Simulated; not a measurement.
# Sn⁴⁺ in [Kr] 4d10: an all-electron calculation

Wanted: eigenvalues, radial structure and energy terms of the tin ion Sn4+.

Method: non-relativistic Kohn-Sham, PBEsol, spin-unpolarised, spherical densities, point nucleus. Code: a radial shooting solver on a logarithmic mesh, Libxc functionals.

**Experimental background.**

From NIST: ionisation energy of Sn⁴⁺ 77.03 ± 0.04 eV.

The results are compared with them further down.

## 1. The atom as given

| Quantity | Value |
| --- | --- |
| element | tin (Z = 50) |
| charge | +4 |
| electrons | 46 |
| configuration | [Kr] 4d10 |

The outer shells:

Sn⁴⁺
```
[Kr] core
4d [↑↓][↑↓][↑↓][↑↓][↑↓]
```

In the logs a row gives level, spin channel, occupation and eigenvalue; Etot, Ekin, Encl (electron-nucleus), Eh (Hartree) and Exc are energies, all in hartree; err is the last residual, it the number of iterations.

## 2. The run

Input:

```text
Z 50
configuration [Kr] 4d10 5s0 5p0
relativity non-relativistic
functional pbe_sol,pbe_sol
spin unpolarised
nucleus point
```

The program printed:

```text
1s      1   2.0000       -1028.95942623
2s      1   2.0000        -153.13500175
2p      1   6.0000        -143.37368965
3s      1   2.0000         -30.68750167
3p      1   6.0000         -26.66139580
3d      1  10.0000         -19.18756664
4s      1   2.0000          -6.08228156
4p      1   6.0000          -4.74152222
4d      1  10.0000          -2.51378096
5s      1   0.0000          -1.63216118
5p      1   0.0000          -1.30794961
Etot -6018.967454998619
Ekin 6016.446037623805
Encl -14243.47626258722
Eh 2365.0372555349923
Exc -156.9744855701969
err 1.2633373072667605e-09
it 14
```

## 3. Radial structure

From the orbitals of this run (lengths in bohr):

| level | occupation | energy (eV) | <r> | outermost maximum (interpolated) | 90 % within | nodes |
| --- | --- | --- | --- | --- | --- | --- |
| 1s | 2 | -27999 | 0.03043 | 0.0202 | 0.0541 | 0 |
| 2s | 2 | -4167.0 | 0.1315 | 0.112 | 0.202 | 1 |
| 2p | 6 | -3901.4 | 0.1121 | 0.0873 | 0.182 | 0 |
| 3s | 2 | -835.05 | 0.3528 | 0.320 | 0.518 | 2 |
| 3p | 6 | -725.49 | 0.3437 | 0.307 | 0.515 | 1 |
| 3d | 10 | -522.12 | 0.3147 | 0.252 | 0.495 | 0 |
| 4s | 2 | -165.51 | 0.8480 | 0.772 | 1.23 | 3 |
| 4p | 6 | -129.02 | 0.8964 | 0.800 | 1.32 | 2 |
| 4d | 10 | -68.403 | 1.062 | 0.880 | 1.63 | 1 |
| 5s | 0 | -44.413 | 2.096 | 1.91 | 2.99 | 4 |
| 5p | 0 | -35.591 | 2.356 | 2.14 | 3.38 | 3 |

The radial density on a logarithmic grid:

```
r (bohr)  4πr²ρ (e/bohr)
 0.00116           1.324
 0.00177           2.907
 0.00271           6.181
 0.00414           12.51
 0.00633           23.49
 0.00967           39.38
  0.0148           55.79
  0.0226           62.69
  0.0345           56.71
  0.0527           58.50
  0.0805           78.20
   0.123           72.46
   0.188           57.86
   0.287           66.00
   0.439           31.35
   0.671           21.83
    1.03           18.72
    1.57           4.568
    2.41          0.3022
```

Radial Coulomb (F) and exchange (G) integrals, eV:

```
integral  shells   value
      F0  4d, 4d  23.154
      F2  4d, 4d  11.684
      F4  4d, 4d   7.711
      F0  4d, 4p  24.977
      F2  4d, 4p  12.641
      G1  4d, 4p  16.087
      G3  4d, 4p   9.922
      F0  4d, 4s  25.538
      G2  4d, 4s  12.240
      F0  4d, 3d  31.038
```

X-ray form factor f at sin θ/λ (1/Å): 0.05: 45.58, 0.15: 42.53, 0.25: 37.63, 0.4: 29.99, 0.6: 22.85, 1: 16.19, 1.5: 10.70.

## 4. Results

| quantity | value |
| --- | --- |
| total energy | -6018.96745 hartree |
| exchange-correlation share of it | 2.61 % |
| −T/E | 0.9996 |
| highest occupied level | 4d, -68.403 eV |
| most extended occupied level | 4d, <r> = 1.06 bohr |
| radius at density 0.001 e/bohr³ | 2.75 bohr |
| maxima of the radial density | 4 |
| ionisation energy, NIST | 77.03 (exp.) eV |

What this shows: The radial density shows 4 maxima for 4 occupied principal shells. The ratio −T/E is 0.9996; for a non-relativistic Coulomb system it is 1 up to the kinetic part of correlation. Minus the highest eigenvalue, 68.403 eV, is 89 % of the tabulated ionisation energy (77.03 eV); the potential of a semilocal functional falls off too fast, so its top eigenvalue is too shallow. Relativity is left out here, which matters for elements this heavy.

The run behind this took 0.07 s of wall time on one thread (processor not recorded).
